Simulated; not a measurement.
LiRh under changes of volume

One of the cells (13.179 Å³/atom); the others are scaled copies at fixed shape and fractional positions:

```
Rh Li
1.0
     2.65230    0.00000    0.00000
    -1.32615    2.29696    0.00000
     0.00000    0.00000    4.32660
Rh Li
1 1
Direct
  0.66667 0.33333 0.00000
  0.00000 0.00000 0.50000
```

The cell comes from a database or a generator and needn't be the stable form of this composition.

```yaml
Program: an electronic-structure code
Functional: PBEsol
Potentials_or_basis: built-in PAW
Cutoff: "420 eV (not typed: the program's choice for these potentials)"
k_mesh: 11 × 11 × 6
Occupations: fermi-dirac, width 0.05 eV
Spin: no spin polarisation
```

```csv
volume (Å³/atom),energy over the lowest point (meV/atom),pressure (GPa)
12.389,7.98,5.5
12.652,1.57,2.4
12.916,0.00,-0.3
13.179,2.72,-2.8
13.443,9.25,-5.0
13.707,19.17,-6.9
13.970,?,?
```

Problem. What does the run at 13.970 Å³/atom give?

Solution. Energy over the lowest point 32.09 meV/atom; pressure -8.6 GPa.

Worked out: A Birch-Murnaghan fit of order 3 (a polynomial in V^(-2/3)) to the other rows has its minimum at 12.88 Å³/atom with B0 = V·E''(V) = 130 GPa and B' = 4.9 at fixed shape and positions, which overstates the stiffness. It gives 32.02 meV/atom at 13.970 Å³/atom, against the run's 32.09, and -dE/dV = -8.7 GPa, against -8.6.

Energies are extrapolated to zero smearing.

Caveats: the PAW data sets come from PBE, with cores solved anew for the run's functional, which leaves a small shift of forces and pressure.

Timing: 7 timed runs behind this (PBEsol single point; inputs of 2 atoms) needed 1.2 to 1.9 s of wall time each (median 1.3 s), on 2 threads of Arm Neoverse V1. Launch command: `dft run input.yaml --threads 2 --pin off --max-ram 5632MiB --backend cpu --events-out ev --progress --plain --runs-dir out`. The hosts were shared with other jobs. The program was a development build.
